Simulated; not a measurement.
**BGaH5N: inputs that go wrong**

Aim: try 3 inputs for BGaH5N as typed, read how each ends, and find what has to change.

The runs use an electronic-structure code, Gaussian basis; the settings change from run to run.

## 1. The molecule

An earlier PBE0-D4 in a triple-zeta def2 set relaxation fixed the geometry.

SMILES `B[NH][GaH2]`, 8 atoms, charge 0, spin multiplicity 1.

Atoms are counted from 1 here; the program's logs count them from 0.

Bond lengths: B1–N2 1.400 Å, B1–H4 1.201 Å, B1–H5 1.201 Å, N2–Ga3 1.854 Å, N2–H6 1.011 Å, Ga3–H7 1.557 Å, Ga3–H8 1.563 Å. Angles: N2–B1–H4 120.4°, N2–B1–H5 118.9°, H4–B1–H5 120.7°, B1–N2–Ga3 125.2°, B1–N2–H6 117.0°, Ga3–N2–H6 117.8°, N2–Ga3–H7 116.3°, N2–Ga3–H8 116.3°, H7–Ga3–H8 127.4°.

## 2. Try 1

Input file in.yaml:

```yaml
crystal:
  periodic: [false, false, false]
  atoms:
    - {symbol: B, position_ang: [-0.727586, 0.942984, -0.767421]}
    - {symbol: N, position_ang: [-0.464140, 0.159657, 0.362012]}
    - {symbol: Ga, position_ang: [0.966816, -1.005474, 0.543301]}
    - {symbol: H, position_ang: [-1.682462, 1.670425, -0.793699]}
    - {symbol: H, position_ang: [0.016813, 0.874285, -1.707052]}
    - {symbol: H, position_ang: [-1.108323, 0.239061, 1.136520]}
    - {symbol: H, position_ang: [1.936623, -1.099283, -0.670539]}
    - {symbol: H, position_ang: [1.062249, -1.781655, 1.896899]}
basis:
  gaussian: {orbitals: def2-SVP}
magnetization: {spin_polarized: true, initial_magnetization: 8}
hamiltonian: {xc: {name: PBEsol}, dispersion: d3bjatm}
output: {forces: true}
```

Command:

```bash
$ dft run in.yaml --threads 2 --pin off --events-out ev --progress --plain --max-ram 4352MiB
```

Log:

```text
Functional definition: PBEsol
  name "PBEsol"
  cite "Perdew et al., Phys. Rev. Lett. 100, 136406 (2008) doi:10.1103/PhysRevLett.100.136406"
  cite "Perdew, Burke & Ernzerhof, Phys. Rev. Lett. 77, 3865 (1996) doi:10.1103/PhysRevLett.77.3865"
  parent pbesol
  exchange = pbesol_x
  correlation = pbesol_c
971 factors; their error is unknown
mean field evaluation 1: about -54527.6318 eV, gradient 3.4e1 eV
mean field evaluation 2: about -54494.4636 eV, gradient 7.7e1 eV
mean field evaluation 4: about -54531.3903 eV, gradient 1.1e1 eV
mean field evaluation 8: about -54532.4991 eV, gradient 3.1e-1 eV
mean field evaluation 16: about -54532.4652 eV, gradient 1.7e-3 eV
mean field evaluation 32: about -54531.0102 eV, gradient 2.2e0 eV
mean field -54532.46522001 eV, -2004.0311334029 hartree, gradient 1.5e-5 eV, S^2 20.005035; 3 other end points of the search recorded, 0 dependent functions left out
the calculation of the forces begins
reference -54532.46526596 eV, -2004.0311350914 hartree; 28, 20 occupied and 57, 65 virtual orbitals, 971 factors
Total energy: -54532.51247423 eV, -2004.0328699633 hartree
Atom 0 at    -0.727586     0.942984    -0.767421 Å, force    -0.325712     1.239657    -1.916800 eV/Å
Atom 1 at    -0.464140     0.159657     0.362012 Å, force    -0.842159    -0.008203     1.234519 eV/Å
Atom 2 at     0.966816    -1.005474     0.543301 Å, force     1.268931    -1.089724     0.270021 eV/Å
Atom 3 at    -1.682462     1.670425    -0.793699 Å, force    -1.097488     1.328906    -0.980200 eV/Å
Atom 4 at     0.016813     0.874285    -1.707052 Å, force     0.499995     0.651750    -1.975864 eV/Å
Atom 5 at    -1.108323     0.239061     1.136520 Å, force    -2.007301    -0.092858     3.069010 eV/Å
Atom 6 at     1.936623    -1.099283    -0.670539 Å, force     3.080384     0.317069    -5.036486 eV/Å
Atom 7 at     1.062249    -1.781655     1.896899 Å, force    -0.576649    -2.346597     5.335800 eV/Å
Dipole moment:    -0.318415     0.383505    -0.279707 e Å
```

Wall time 3 s (2 threads of Arm Neoverse V1, shared host).

**Diagnosis.** It ended without an error, which proves nothing about the input. The spin is set far too high for this molecule. It asks for 8 unpaired electrons; the ground state has 0. Its energy belongs to an excited spin state, not the ground state. To mend it, set initial_magnetization back to that of the ground state.

## 3. Try 2

Input file in.yaml:

```yaml
crystal:
  periodic: [false, false, false]
  atoms:
    - {symbol: B, position_ang: [-0.727586, 0.942984, -0.767421]}
    - {symbol: N, position_ang: [-0.464140, 0.159657, 0.362012]}
    - {symbol: Ga, position_ang: [0.966816, -1.005474, 0.543301]}
    - {symbol: H, position_ang: [-1.682462, 1.670425, -0.793699]}
    - {symbol: H, position_ang: [0.016813, 0.874285, -1.707052]}
    - {symbol: H, position_ang: [-1.108323, 0.239061, 1.136520]}
    - {symbol: H, position_ang: [1.936623, -1.099283, -0.670539]}
    - {symbol: H, position_ang: [1.062249, -1.781655, 1.896899]}
basis:
  gaussian: {orbitals: x2c-TZVPPall}
total_charge: -1
magnetization: {spin_polarized: true, initial_magnetization: 1}
hamiltonian: {xc: {name: r2SCAN50}, pseudopotentials: {relativity: scalar}}
kpoints: {mp_grid: {grid: [2, 2, 2]}}
output: {forces: true}
```

Launched as before.

Log:

```text
Error: invalid value for `basis.gaussian`: such a run doesn't read kpoints; remove what it names
```

Run time: 0.05 s. Hardware: 2 threads of Arm Neoverse V1, shared host.

Diagnosis: The program refused the input. The input holds a key that doesn't belong there. It also asks for charge -1 and multiplicity 2, another species or state than the molecule above. 

## 4. Try 3

Input file in.yaml:

```yaml
crystal:
  periodic: [false, false, false]
  atoms:
    - {symbol: B, position_ang: [-1.374938, 1.781983, -1.450216]}
    - {symbol: N, position_ang: [-0.877098, 0.301708, 0.684103]}
    - {symbol: Ga, position_ang: [1.827018, -1.900071, 1.026690]}
    - {symbol: H, position_ang: [-3.179394, 3.156647, -1.499874]}
    - {symbol: H, position_ang: [0.031773, 1.652160, -3.225863]}
    - {symbol: H, position_ang: [-2.094427, 0.451759, 2.147713]}
    - {symbol: H, position_ang: [3.659688, -2.077345, -1.267135]}
    - {symbol: H, position_ang: [2.007360, -3.366842, 3.584620]}
basis:
  gaussian: {orbitals: x2c-TZVPPall}
magnetization: {spin_polarized: true, initial_magnetization: 2}
hamiltonian: {xc: {name: BHLYP}, dispersion: d4}
```

The command is unchanged.

Log:

```text
Functional definition: BHLYP
  name "BHLYP"
  cite "Becke, J. Chem. Phys. 98, 1372 (1993) doi:10.1063/1.464304"
  cite "Becke, Phys. Rev. A 38, 3098 (1988) doi:10.1103/PhysRevA.38.3098"
  cite "Lee, Yang & Parr, Phys. Rev. B 37, 785 (1988) doi:10.1103/PhysRevB.37.785"
  parameter a = 0.5
  exchange = (1 - a)*b88_x + a*exact_x
  correlation = lyp_c
1124 factors; their error is unknown
mean field evaluation 1: about -55100.4345 eV, gradient 5.3e1 eV
mean field evaluation 2: about -54956.3700 eV, gradient 9.2e1 eV
mean field evaluation 4: about -55114.2807 eV, gradient 2.1e1 eV
mean field evaluation 8: about -55118.0699 eV, gradient 2.1e0 eV
mean field evaluation 16: about -55119.5879 eV, gradient 4.8e0 eV
mean field evaluation 32: about -55115.4665 eV, gradient 1.3e1 eV
mean field evaluation 64: about -55121.0931 eV, gradient 8.6e-5 eV
mean field evaluation 96: about -55113.4459 eV, gradient 1.3e1 eV
mean field evaluation 128: about -55119.4506 eV, gradient 1.3e0 eV
mean field -55121.54302156 eV, -2025.6793433187 hartree, gradient 3.2e-5 eV, S^2 4.239230; 10 other end points of the search recorded, 0 dependent functions left out
reference -55121.54327479 eV, -2025.6793526247 hartree; 25, 23 occupied and 155, 157 virtual orbitals, 1124 factors
Total energy: -55121.70635445 eV, -2025.6853456915 hartree
Relativity: scalar
```

Run time: 32 s. Hardware: 2 threads of Arm Neoverse V1, shared host; peak memory 0.52 GiB.

**Diagnosis.** The run converged, but a converged run isn't a right one. The coordinates are in bohr but typed as ångström. The shortest distance is 1.91 Å (N2–H6), against 1.01 Å in the relaxed molecule. It also asks for charge 0 and multiplicity 3, another species or state than the molecule above. Its energy is no property of the relaxed molecule. Cure: take the coordinates from the file in ångström, and set charge and spin to those of the species named.

## 5. How the tries ended

| try | level | ended | cause | time |
| --- | --- | --- | --- | --- |
| 1 | PBEsol/def2-SVP | converged | the spin is set far too high for this molecule | 3 s |
| 2 | r2SCAN50/x2c-TZVPPall | refused | the input holds a key that doesn't belong there | 0.05 s |
| 3 | BHLYP/x2c-TZVPPall | converged | the coordinates are in bohr but typed as ångström | 32 s |

In words: 2 converged, 1 refused. A refusal costs next to no computing time. The dangerous case is the input that converges on a wrong geometry, charge, spin, basis or grid: often only a look at the input shows it.
